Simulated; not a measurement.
# C on Mo (100), part 3 of 3

This session takes Mo and sets out to compare the adsorption sites of C.

DFT PBE+D3(BJ), scalar-relativistic, plane waves, PAW.

## 4. Start: C, hollow over Mo

File input.yaml:

```yaml
crystal:
  lattice:
    - [4.4267697057, 0.0, 0.0]
    - [0.0, 4.4267697057, 0.0]
    - [0.0, 0.0, 25.2603977553]
  atoms:
    - { symbol: Mo, position: [0.0, 0.5, 0.3364950973] }
    - { symbol: Mo, position: [0.5, 0.0, 0.3364950973] }
    - { symbol: Mo, position: [0.0, 0.0, 0.3984537194] }
    - { symbol: Mo, position: [0.5, 0.5, 0.3984537194] }
    - { symbol: Mo, position: [0.0, 0.5, 0.4592429012] }
    - { symbol: Mo, position: [0.5, 0.0, 0.4592429012] }
    - { symbol: Mo, position: [0.0, 0.0, 0.5239822055] }
    - { symbol: Mo, position: [0.5, 0.5, 0.5239822055] }
    - { symbol: Mo, position: [0.0, 0.5, 0.5786231009] }
    - { symbol: Mo, position: [0.5, 0.0, 0.5786231009] }
    - { symbol: C, position: [0.0, 0.0, 0.6150437467] }
basis:
  ecutwfc: 420
kpoints:
  mp_grid: { grid: [7, 7, 1] }
hamiltonian:
  xc: pbe
  dispersion: d3bj
scf:
  occupations: { method: gaussian, width: 0.1 }
output:
  forces: true
  eigenvalues: true
  write_density: true
  write_potential: true
  elf: true
  volumetric_format: npy
relax:
  adjacent_minimum: "off"
  f_tol: 0.03
  max_steps: 70
  constraints: [{ sites: [0, 1, 2, 3] }]
efield:
  axis: 3
  dipole_correction: true
```

Command:

```sh
dft run input.yaml --threads 2 --pin off --max-ram 5120MiB --backend cpu --events-out ev --progress --plain --runs-dir out
```

The program printed:

```text
Warning: RAYON_NUM_THREADS=2 ignored (pool sized by the plan → 2); use --threads N
Engine: dft, x86_64-unknown-linux-gnu
Pseudopotentials: kind: paw
Pseudopotential: Mo, paw, valence charge 14, recommended cutoff 420 eV (normal), Mo.paw
Pseudopotential: C, paw, valence charge 4, recommended cutoff 420 eV (normal), C.paw
Functional definition: PBE
  parameter kappa = 0.804
  parameter beta = 0.06672455060314922
  exchange = pbe_x(kappa = kappa, mu = beta*pi^2/3)
  correlation = pbe_c(beta = beta)
Crystal: 11 atoms, lattice volume = 495.010 Å³
Basis set: ecut = 420 eV, 9773 PW (Γ), exchange–correlation on 60×60×360 points (8 copies of the dense FFT grid, shifted against one another)
Bands: 87, of which v1, the nominal top of the filled ones, is band 72 counted from 1 (71 counted from 0)
Symmetry: 8 space group operations
Space group: P4mm (ITA 99), of the structure as read, at distance tolerance 7.9e-5 Å
k-points: 10 of 49
Non-local potential: Mo, projectors of the file, l = 0: 3, l = 1: 2, l = 2: 2, l = 3: 1
Non-local potential: C, projectors of the file, l = 0: 2, l = 1: 2, l = 2: 1
PAW form: soft (Blöchl's): semilocal exchange-correlation on the pseudo side does not see the compensation charge
PAW one-centre angular grid: Mo, 590 points (default); XC on 64 Gauss nodes
PAW one-centre angular grid: C, 110 points (default); XC on 64 Gauss nodes
Initial density: superposition of atomic densities (neutral atoms: chi_scale 0, normalization atom), corrected by the library's trained network
Initial wavefunctions: pseudopotential atomic-orbital guess
Functional: x = pbe(κ = 0.804, μ = 0.2195149727645171), c = pbe(β = 0.06672455060314922)
SCF iter   1: F=—  HF=-49808.536264 eV  |F-HF|=—  |Δ(HF+E_count)|=         —  Δρ=9.20e-3  dr2=2.00e0  ethr=1.77e-3  p=-0.120 e·Å  D=-4.38e-2 V/Å  ΔV_dip=1.11 eV  dr2_dipole=1.31e-4  V_vac-E_F(+/−)=5.12/4.01 eV  ⟨swp⟩=8.8  Hψ=4313  notcnv=0
efield: sawtooth ramp at fractional position 0.9258 (placed from the atoms, in the widest stretch of the axis that holds none; the zero of the levels goes with the place), width 0.1000; the density the first Hamiltonian is built on has a dipole p = -0.120 e·Å; the dipole correction subtracts the counter field D = -4.38e-2 V/Å, which shifts the + side's vacuum level by +1.11 eV against the − side's; the planar-averaged density in the ramp window peaks in size at 1.8e-5 e/Å³
preconditioner: auto → LDOS  [metal: Δε(μ)=0.030 eV  Ē_g=4.101 eV  σ=0.100 eV  W_gap=0.17  n_scr=96 (ndim 8)  ℏωp=13.4 eV  f_vac=0.597  D(μ)=12.73/eV (n_scr^D=96)  β→1.0]
SCF iter   2: F=—  HF=-49808.456390 eV  |F-HF|=—  |Δ(HF+E_count)|=   7.99e-2  Δρ=4.99e-3  dr2=3.63e-1  ethr=1.39e-3  p=-0.153 e·Å  D=-5.58e-2 V/Å  ΔV_dip=1.41 eV  dr2_dipole=6.26e-2  V_vac-E_F(+/−)=5.38/3.97 eV  ⟨swp⟩=2.0  Hψ=1096  notcnv=0  defer=65
SCF iter   3: F=—  HF=-49808.438444 eV  |F-HF|=—  |Δ(HF+E_count)|=   1.79e-2  Δρ=2.32e-3  dr2=1.04e-1  ethr=2.52e-4  p=-0.135 e·Å  D=-4.95e-2 V/Å  ΔV_dip=1.25 eV  dr2_dipole=5.45e-6  V_vac-E_F(+/−)=5.23/3.98 eV  ⟨swp⟩=2.0  Hψ=1189  notcnv=0  defer=66
SCF iter   4: F=—  HF=-49808.433930 eV  |F-HF|=—  |Δ(HF+E_count)|=   4.51e-3  Δρ=1.16e-3  dr2=1.61e-2  ethr=7.26e-5  p=-0.138 e·Å  D=-5.05e-2 V/Å  ΔV_dip=1.28 eV  dr2_dipole=3.95e-4  V_vac-E_F(+/−)=5.26/3.99 eV  ⟨swp⟩=2.2  Hψ=1113  notcnv=0  defer=66
SCF iter   5: F=—  HF=-49808.432644 eV  |F-HF|=—  |Δ(HF+E_count)|=   1.29e-3  Δρ=2.77e-4  dr2=1.30e-3  ethr=1.12e-5  p=-0.139 e·Å  D=-5.06e-2 V/Å  ΔV_dip=1.28 eV  dr2_dipole=2.25e-4  V_vac-E_F(+/−)=5.27/3.99 eV  ⟨swp⟩=2.1  Hψ=1174  notcnv=0  defer=56
SCF iter   6: F=—  HF=-49808.432645 eV  |F-HF|=—  |Δ(HF+E_count)|=   1.44e-6  Δρ=1.23e-4  dr2=2.18e-4  ethr=9.05e-7  p=-0.138 e·Å  D=-5.05e-2 V/Å  ΔV_dip=1.28 eV  dr2_dipole=5.95e-5  V_vac-E_F(+/−)=5.27/3.99 eV  ⟨swp⟩=2.0  Hψ=1073  notcnv=0  defer=56
SCF iter   7: F=-49808.432672 eV  HF=-49808.432674 eV  |F-HF|=2.25e-6  |Δ(HF+E_count)|=   2.90e-5  Δρ=4.23e-5  dr2=1.68e-5  ethr=1.56e-8  p=-0.138 e·Å  D=-5.03e-2 V/Å  ΔV_dip=1.27 eV  dr2_dipole=3.49e-6  V_vac-E_F(+/−)=5.26/3.99 eV  ⟨swp⟩=21.4  Hψ=9657  notcnv=0
SCF 1 converged in 7 iterations: F = -49808.432672 eV  dr2 = 1.68e-5
relax step   1: F+E_penalty+E_count = -49808.43267202 eV  Δ(F+E_penalty+E_count) = +0.000e0 eV  max|allowed force component| = 3.205e0 eV/Å  Δτ_max = 0.0000 Å  (7 SCF iters, dr2 threshold 2.25e-5 eV, accepted)
[... 12 lines left out ...]
relax step   2: F+E_penalty+E_count = -49809.53709896 eV  Δ(F+E_penalty+E_count) = -1.104e0 eV  max|allowed force component| = 1.337e0 eV/Å  Δτ_max = 0.1942 Å  (6 SCF iters, dr2 threshold 1.00e-4 eV, accepted)
[... 9 lines left out ...]
relax step   3: F+E_penalty+E_count = -49809.63004077 eV  Δ(F+E_penalty+E_count) = -9.294e-2 eV  max|allowed force component| = 3.301e-1 eV/Å  Δτ_max = 0.1302 Å  (6 SCF iters, dr2 threshold 1.00e-4 eV, accepted)
[... 9 lines left out ...]
relax step   4: F+E_penalty+E_count = -49809.63552830 eV  Δ(F+E_penalty+E_count) = -5.488e-3 eV  max|allowed force component| = 2.874e-2 eV/Å  Δτ_max = 0.0276 Å  (6 SCF iters, dr2 threshold 6.81e-6 eV, accepted)
[... 9 lines left out ...]
relax step   5: F+E_penalty+E_count = -49809.63553449 eV  Δ(F+E_penalty+E_count) = -6.191e-6 eV  max|allowed force component| = 2.868e-2 eV/Å  Δτ_max = 0.0000 Å  (5 SCF iters, accepted)
WARN: The output density's exchange-correlation potential varies sharply where the density is thin. Do not read a vacuum level from v_tot or v_xc, or from such a field of the output density. On a cell that repeats whose density bears no net charge and no dipole along the vacuum's axis use v_es (v_loc + v_h of the components); under efield.dipole_correction with no amplitude use v_es + v_field, which holds any external_charges[].barrier, or the levels of the report's work_function block, which leave it out; under a non-zero efield.amplitude the vacuum is tilted and has no level; on a cell that repeats and bears such a dipole with no correction it is tilted too, and efield.dipole_correction with no amplitude gives each side of its ramp a level where efield: is served; in a cell that repeats whose density bears a net charge (total_charge, or a fill off its count) it is curved and has none; of a slab under crystal.periodic whose density bears no net charge use v_es, which has a level on each side, short of where the two are joined; of another it falls or rises all the way out and has none; of a slab beside external_charges read slab_vacuum_level instead, which it has where they leave it neutral. The grid or the basis barely resolves most such structure, and the values can differ between equally converged runs; as a rule a tighter scf.convergence.dr2_threshold does not remove it. Where the density itself ripples (under the LDA too) a higher basis.ecutwfc lessens it. The files hold the spikes' plane waves up to the density's cutoff. Files: v_tot_of_output_density and the like, and their columns of v_z.tsv (output.write_potential); v_xc_of_output_density and the like, and their columns of v_comp_z.tsv (output.write_potential_components). Measured: with its Gaussian average of σ = 0.25 Å subtracted twice, the exchange-correlation potential is over 0.1 eV at 2 of the grid points where the equally averaged density (valence and model cores) is under 1e-3 e/Å³, and 0.167 eV at the most among them, at an averaged density of 1.1e-7 e/Å³. The input density's (outcome.potential() and, of a run that writes arrays, v_tot and v_xc) is over 0.1 eV, so measured, at 2 points of its own thin density, 0.117 eV at the most. See output.write_potential in the manual, Limitations
SCF converged after 5 iterations
Free energy (F): -49809.635534 eV
Harris-Foulkes:  -49809.635534 eV  (|F-HF|=3.99e-9)
Internal energy: -49809.567851 eV  (E = F + TS)
E sigma→0 (E₀):  -49809.601693 eV
Entropy (-TS):   -0.067683 eV (-6.153 meV/atom)
Fermi energy:    4.085345 eV
Dipole field:    D = -0.015323 V/Å  (p = -0.041918 e·Å, saw-weighted, corrected)
Work function:   Φ+ = 4.2853 eV   Φ− = 3.8983 eV
Levels:          The Fermi level and band energies are counted from a zero that moves with the ramp; work functions are not
--- Per-component energies (eV) ---
  E_band       = -2913.244399
  E_kinetic    = 4481.385539
  E_local      = -196738.403028  (includes V_loc(G=0)·N_el)
  E_nonlocal   = 1458.264695
  E_hartree    = 95834.240425
  E_xc         = -1873.381907
  E_vxc        = -2336.576523  (∫ρ·V_xc dr)
  E_paw        = -32111.553910  (= ΣΔE_a)
  E_vpaw       = -1445.770817  (= ΣTr[D̂ρ^β])
  E_aug_tail   = 0.000455  (compensation charges beyond the density's cutoff)
  E_efield     = 0.000321  (sawtooth field / dipole correction)
  E_vefield    = -0.622733  (∫n·V_field dr)
  E_ewald      = 79145.152985
  E_disp       = -5.273426  (pairwise vdW)
  E_smearing   = -0.067683  (= −TS)
  E_closure    = -0.000000  (closes the sum)
  Σ components = -49809.635534   (vs F -49809.635534, Δ=0.00e0)
--- Forces (eV/Å), atoms counted from 1 ---
  atom   1  Mo    -0.00000000     0.00000000     1.21863173
  atom   2  Mo    -0.00000000     0.00000000     1.21863173
  atom   3  Mo     0.00000000     0.00000000    -1.58897882
  atom   4  Mo     0.00000000     0.00000000    -0.73228130
  atom   5  Mo     0.00000000     0.00000000    -0.02868201
  atom   6  Mo    -0.00000000     0.00000000    -0.02868201
  atom   7  Mo     0.00000000     0.00000000    -0.00935242
  atom   8  Mo    -0.00000000     0.00000000    -0.01337400
  atom   9  Mo     0.00000000     0.00000000    -0.00960961
  atom  10  Mo     0.00000000     0.00000000    -0.00960961
  atom  11  C      0.00000000     0.00000000    -0.01664068
  max |Σ_I F_I| component: 5.30e-5 eV/Å
--- Band table (eV; the first three rows and the last of 10) ---
  k-point 0: bands = ["-57.1310", "-57.0400", "-56.9799", "-56.9394", "-56.8420", "-56.7870", "-56.7762", "-56.7070", "-56.5949", "-56.5723", "-31.7374", "-31.7374", "-31.3979", "-31.3971", "-31.3971", "-31.3056", "-31.3035", "-31.3035", "-31.1776", "-31.0906", "-31.0898", "-31.0898", "-31.0490", "-31.0406", "-31.0406", "-30.9685", "-30.8112", "-30.8091", "-30.8091", "-30.7731", "-30.7468", "-30.6169", "-30.6169", "-30.4982", "-30.4982", "-30.4561", "-30.4043", "-30.4043", "-30.3338", "-30.3338", "-6.9897", "-2.3283", "-1.0236", "-0.8940", "-0.6773", "-0.6569", "-0.4126", "0.1516", "0.4932", "0.6867", "0.7096", "0.7096", "0.8682", "1.1211", "1.1211", "1.5423", "1.6515", "1.7855", "1.7855", "1.8981", "2.1973", "2.1973", "2.8202", "2.8202", "3.0697", "3.1770", "3.1770", "3.5139", "3.8406", "3.8406", "3.9953", "4.0581", "4.0661", "4.0661", "5.0238", "5.1634", "5.2435", "5.4882", "5.5543", "5.5543", "5.6979", "6.1904", "6.2018", "6.3616", "6.5112", "6.5164", "6.5164"]
[... 3 lines left out ...]
--- Relaxed structure (5 steps of the walk, 5 accepted, 0 SCFs on fresh bases) ---
  F+E_penalty+E_count = -49809.63553449 eV   max|allowed force component| = 2.868e-2 eV/Å
  atoms:
    - { symbol: Mo, position: [0.0, 0.5, 0.33649509730000005] }
    - { symbol: Mo, position: [0.5, 0.0, 0.33649509730000005] }
    - { symbol: Mo, position: [0.0, 0.0, 0.3984537194000001] }
    - { symbol: Mo, position: [0.5, 0.5, 0.3984537194000001] }
    - { symbol: Mo, position: [1.7674491602756488e-35, 0.5, 0.46046323384898485] }
    - { symbol: Mo, position: [0.5, 0.0, 0.46046323384898485] }
    - { symbol: Mo, position: [-2.447237298843206e-35, 0.0, 0.5186773996019257] }
    - { symbol: Mo, position: [0.5, 0.5, 0.5254467984902078] }
    - { symbol: Mo, position: [-1.033277970622687e-34, 0.5, 0.5856374742621556] }
    - { symbol: Mo, position: [0.5, 0.0, 0.5856374742621556] }
    - { symbol: C, position: [-8.769266987521488e-35, 0.0, 0.6032928087548967] }
```

It took 36 s on 2 threads of AMD EPYC 9R45 (Zen 5), shared host; peak memory 1 GiB.

Relaxation path:

```csv
step,energy from step 1 (eV/cell),largest force component (eV/Å)
1,0.0000,3.2045
2,-1.1044,1.3365
3,-1.1974,0.3301
4,-1.2029,0.0287
5,-1.2029,0.0287
```

Step 1 is the start.

From the log: work function 4.29 eV (top face), 3.90 eV (bottom face); dipole along +c -0.042 e·Å per cell.

Density in a lattice plane of the grid's cell (edges 4.43 and 25.26 Å, at 0.000 of the third edge), which holds Mo and C.

Ten even steps from ' ' (0.00 e/Å³) to '@' (6.46 e/Å³):
```
            
            
            
            
            
            
            
::..::@@::..
::    ..    
##..      ..
    --@@--  
@@--      --
    ::@@::  
      ..    
            
            
            
            
            
            
```
Columns run along the first of these edges and rows up along the second, over one cell in 6 and 20 even steps from the bottom left corner. Atoms in the plane (fractional): Mo at (0.50, 0.34), Mo at (0.00, 0.40), Mo at (0.50, 0.46), Mo at (1.00, 0.52), Mo at (0.50, 0.59), C at (1.00, 0.60).

ELF in the same plane.

Ten even steps from ' ' (0.00) to '@' (0.76):
```
            
            
            
            
            
            
%%##..  ..##
  @@**%%**@@
++----------
@@**--::--**
::==######==
--%%======%%
..==##%%##==
==--::==::--
....      ..
            
            
            
            
            
```
Columns run along the first of these edges and rows up along the second, over one cell in 6 and 20 even steps from the bottom left corner. Atoms in the plane (fractional): Mo at (0.50, 0.34), Mo at (0.00, 0.40), Mo at (0.50, 0.46), Mo at (1.00, 0.52), Mo at (0.50, 0.59), C at (1.00, 0.60).

Both are smooth fields of the valence electrons: close to the nuclei they are not physical.

Maxima of ELF outside the ion cores: 0.82 beside C, off the lines to its neighbours, 0.7 Å from C; 0.49 between the atoms, 1.7 Å from Mo.

## 5. Adsorption of C: the sites compared

The adsorption energy counts from the clean slab and the free C (-243.081 eV, from a separate run in a box, with its spin free); negative means bound. Places are fractions of a and b; there is one adsorbate per 19.6 Å². Heights count from the highest slab atom, and bonded means within 1.25 times the sum of covalent radii.

```csv
start,ends at,E_ads (eV),height (Å),shortest contact (Å),"Δφ, top (eV)",Δ dipole (e·Å)
"top (Mo) at (0.50, 0.00)","(0.50, 0.00), 1 bonded",-5.09,1.75,C–Mo 1.75,+2.62,-0.291
"bridge (Mo-Mo) at (0.75, 0.25)","(0.75, 0.25), 2 bonded",-7.08,1.29,C–Mo 1.89,+1.57,-0.173
"hollow over Mo at (0.00, 0.00)","(0.00, 0.00), 5 bonded",-9.59,0.45,C–Mo 2.14,+0.37,-0.052
```

## 6. Outcome

What follows sums up all 3 parts.

```
     quantity                                                                 value
C: lowest end  E_ads -9.59 eV, from the hollow over Mo start, 5 bonded, 0.45 Å high
```

C binds with 9.59 eV at best, a strong chemical bond when counted from the free atom, not from the element's molecule or solid; the ends span 4.50 eV. It raises the work function by 0.37 eV, as a dipole layer with its negative end outwards does. The slab runs have no spin polarisation, while the free adsorbate has its spin; a moment that survived on the surface would lower E_ads. A start on a symmetric site keeps its symmetry, so an end may be a saddle point and not a minimum.
